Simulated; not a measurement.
# Ba: energy and stress against strain

The task, for Ba: strain the cell along the Voigt pattern (0, 1, 0, 0, 0, 0).

Computed with an electronic-structure code (DFT LDA, scalar-relativistic, plane waves, PAW, unless a step's input says otherwise).

1 further run of the same task is left out (set aside as unsound or not needed).

## (1) The system as given

Symmetry: P6/mmm, No. 191, hexagonal system. Conventional cell: a = 4.312 Å, b = 4.312 Å, c = 3.913 Å, α = 90.00°, β = 90.00°, γ = 120.00°. Ba (site symmetry 6/mmm) has 8 Ba at 3.91 to 4.31 Å as nearest neighbours.

As a file:

```
CELL_PARAMETERS angstrom
4.31161 0.00000 0.00000
-2.15581 3.73397 0.00000
0.00000 0.00000 3.91341
ATOMIC_POSITIONS crystal
Ba 0.00000 0.00000 0.00000
```

It goes back to an entry of the Materials Project, which need not be the stable form.

No relaxation comes first: the listed cell is the starting point.

## (2) The reference cell

The reference gives a free energy of -5779.3720 eV, pressure -1.34 GPa, largest force 0.000 eV/Å and gap on the mesh none (metal). It was computed beforehand with the settings of the runs below.

## (3) The scan: energy and stress against strain

The cell is strained by ε times the Voigt pattern (0, 1, 0, 0, 0, 0) (xx, yy, zz, yz, xz, xy; engineering shear), with fractional coordinates fixed (clamped ions). The stress on the pattern is the sum of the stress components weighted by it, tension positive.

## (4) ε = -0.1000

The input, input.yaml:

```yaml
crystal:
  lattice:
    - [4.3116136979, 0.0, 0.0]
    - [-2.155806849, 3.3605702943, 0.0]
    - [0.0, 0.0, 3.9134133]
  atoms:
    - { symbol: Ba, position: [0.0, 0.0, 0.0] }
basis:
  ecutwfc: 420
kpoints:
  mp_grid: { grid: [15, 15, 12] }
hamiltonian:
  xc: lda
scf:
  occupations: { method: gaussian, width: 0.15 }
output:
  forces: true
  stress: true
  eigenvalues: true
```

The log of the run (excerpt; [...] marks lines left out):

```text
Warning: RAYON_NUM_THREADS=1 ignored (pool sized by the plan → 1); use --threads N
[...]
Pseudopotentials: kind: paw
Pseudopotential: Ba, paw, valence charge 10, recommended cutoff 420 eV (normal), Ba.paw
Functional definition: SPW92
[...]
Crystal: 1 atoms, lattice volume = 56.703 Å³
Basis set: ecut = 420 eV, 1105 PW (Γ)
Bands: 9, of which v1, the nominal top of the filled ones, is band 5 counted from 1 (4 counted from 0)
Symmetry: 8 space group operations
Space group: Cmmm (ITA 65), of the structure as read, at distance tolerance 3.8e-5 Å
k-points: 448 of 2700
[...]
SCF iter   1: F=—  HF=-5779.396829 eV  |F-HF|=—  |Δ(HF+E_count)|=         —  Δρ=3.13e-3  dr2=2.91e-3  ethr=1.77e-3  ⟨swp⟩=7.1  Hψ=38024  notcnv=0
[...]
SCF iter   6: F=-5779.396349 eV  HF=-5779.396349 eV  |F-HF|=2.77e-9  |Δ(HF+E_count)|=   1.68e-8  Δρ=2.21e-6  dr2=4.97e-9  ethr=5.82e-10  ⟨swp⟩=3.1  Hψ=17913  notcnv=0
[...]
SCF converged after 6 iterations
Free energy (F): -5779.396349 eV
[...]
E sigma→0 (E₀):  -5779.389368 eV
Entropy (-TS):   -0.013962 eV (-13.962 meV/atom)
Fermi energy:    6.415940 eV
[...]
--- Forces (eV/Å), atoms counted from 1 ---
  atom   1  Ba    -0.00000000     0.00000000     0.00000000
[...]
--- Stress (GPa, compression-positive) ---
       -1.073033      -0.000000      -0.000000
       -0.000000       0.436657      -0.000000
       -0.000000      -0.000000      -1.357961
  P = ⅓ Tr σ = -0.6648 GPa (-6.648 kbar)
--- Band table (eV; the first three rows and the last of 448) ---
  k-point 0: bands = ["-22.5505", "-7.3131", "-7.3048", "-7.2383", "3.6833", "6.3950", "7.6237", "8.9871", "11.0346"]
[...]
```

Run time: 15 s. Hardware: 1 thread of an Arm CPU, shared host; peak memory 0.49 GiB.

## (5) Point ε = 0.0750

input.yaml: that of step 4 with these lines changed.

```diff
@@ -3,3 +3,3 @@
     - [4.3116136979, 0.0, 0.0]
-    - [-2.155806849, 3.3605702943, 0.0]
+    - [-2.155806849, 4.0140145182, 0.0]
     - [0.0, 0.0, 3.9134133]
```

The log of the run (excerpt; [...] marks lines left out):

```text
Warning: RAYON_NUM_THREADS=1 ignored (pool sized by the plan → 1); use --threads N
[...]
[... 3 set-up lines as earlier in the session ...]
[...]
Crystal: 1 atoms, lattice volume = 67.729 Å³
Basis set: ecut = 420 eV, 1327 PW (Γ)
Bands: 9, of which v1, the nominal top of the filled ones, is band 5 counted from 1 (4 counted from 0)
[... 1 set-up line as earlier in the session ...]
Space group: Cmmm (ITA 65), of the structure as read, at distance tolerance 4.1e-5 Å
k-points: 448 of 2700
[...]
SCF iter   1: F=—  HF=-5779.310754 eV  |F-HF|=—  |Δ(HF+E_count)|=         —  Δρ=3.15e-3  dr2=6.59e-3  ethr=1.77e-3  ⟨swp⟩=7.3  Hψ=38630  notcnv=0
[...]
SCF iter   6: F=-5779.309130 eV  HF=-5779.309130 eV  |F-HF|=4.06e-10  |Δ(HF+E_count)|=   4.78e-9  Δρ=1.21e-6  dr2=1.27e-9  ethr=6.36e-10  ⟨swp⟩=3.5  Hψ=19873  notcnv=0
the search or the solves at the SCF's close seem to have found levels that the self-consistency loop had missed (the run counts 1). By its estimate they hold under 1e-12 electrons; where the run keeps them, the occupations were computed again with them
[...]
SCF converged after 6 iterations
Free energy (F): -5779.309130 eV
[...]
E sigma→0 (E₀):  -5779.302925 eV
Entropy (-TS):   -0.012410 eV (-12.410 meV/atom)
Fermi energy:    5.092400 eV
[...]
--- Forces (eV/Å), atoms counted from 1 ---
  atom   1  Ba     0.00000000     0.00000000     0.00000000
[...]
--- Stress (GPa, compression-positive) ---
       -1.694794       0.000000       0.000000
        0.000000      -2.625033       0.000000
        0.000000       0.000000      -0.559541
  P = ⅓ Tr σ = -1.6265 GPa (-16.265 kbar)
--- Band table (eV; the first three rows and the last of 448) ---
  k-point 0: bands = ["-24.1549", "-9.0985", "-9.0495", "-8.8955", "2.4121", "5.1158", "6.2710", "6.9885", "9.5259"]
[...]
```

Wall time 24 s (1 thread of an Arm CPU, shared host); peak memory 0.52 GiB.

## (6) Point ε = -0.0500

input.yaml: that of step 5 with these lines changed.

```diff
@@ -3,3 +3,3 @@
     - [4.3116136979, 0.0, 0.0]
-    - [-2.155806849, 4.0140145182, 0.0]
+    - [-2.155806849, 3.547268644, 0.0]
     - [0.0, 0.0, 3.9134133]
```

The log of the run (excerpt; [...] marks lines left out):

```text
Warning: RAYON_NUM_THREADS=1 ignored (pool sized by the plan → 1); use --threads N
[...]
[... 3 set-up lines as earlier in the session ...]
[...]
Crystal: 1 atoms, lattice volume = 59.854 Å³
Basis set: ecut = 420 eV, 1165 PW (Γ)
Bands: 9, of which v1, the nominal top of the filled ones, is band 5 counted from 1 (4 counted from 0)
[... 1 set-up line as earlier in the session ...]
Space group: Cmmm (ITA 65), of the structure as read, at distance tolerance 3.9e-5 Å
k-points: 448 of 2700
[...]
SCF iter   1: F=—  HF=-5779.394621 eV  |F-HF|=—  |Δ(HF+E_count)|=         —  Δρ=3.06e-3  dr2=2.83e-3  ethr=1.77e-3  ⟨swp⟩=7.1  Hψ=38211  notcnv=0
[...]
SCF iter   6: F=-5779.394062 eV  HF=-5779.394062 eV  |F-HF|=2.60e-9  |Δ(HF+E_count)|=   1.29e-8  Δρ=2.34e-6  dr2=5.18e-9  ethr=6.51e-10  ⟨swp⟩=3.3  Hψ=19441  notcnv=0
[...]
SCF converged after 6 iterations
Free energy (F): -5779.394062 eV
[...]
E sigma→0 (E₀):  -5779.387412 eV
Entropy (-TS):   -0.013300 eV (-13.300 meV/atom)
Fermi energy:    6.005282 eV
[...]
--- Forces (eV/Å), atoms counted from 1 ---
  atom   1  Ba    -0.00000000     0.00000000     0.00000000
[...]
--- Stress (GPa, compression-positive) ---
       -1.394360      -0.000000       0.000000
       -0.000000      -0.645268       0.000000
        0.000000       0.000000      -1.102941
  P = ⅓ Tr σ = -1.0475 GPa (-10.475 kbar)
--- Band table (eV; the first three rows and the last of 448) ---
  k-point 0: bands = ["-23.0462", "-7.8708", "-7.8347", "-7.7997", "3.2586", "6.0049", "7.4373", "8.0508", "10.5418"]
[...]
```

It took 15 s on 1 thread of an Arm CPU, shared host; peak memory 0.49 GiB.

## (7) The scan collected

All points in order; energies are free energies above the reference cell:

```tsv
ε	ΔE (meV/atom)	stress on the pattern (GPa)	pressure (GPa)
-0.1000	-24.3	-0.44	-0.7
-0.0500	-22.1	0.65	-1.0
0.0000	0.0	1.57	-1.3
0.0750	62.9	2.63	-1.6
```

## (8) Results

```
                                                              quantity   value
slope of the stress at ε = 0, from the points at -0.0500, 0 and 0.0750  17 GPa
```

From the stress slope, C22 is about 17 GPa with the ions clamped. The step is wide, so higher orders mix in. The reference stands under -1.3 GPa, so this is no zero-stress constant. The energy drops below the reference, by 24.3 meV/atom at ε = -0.1000; the cell was taken as given and not relaxed at this level.
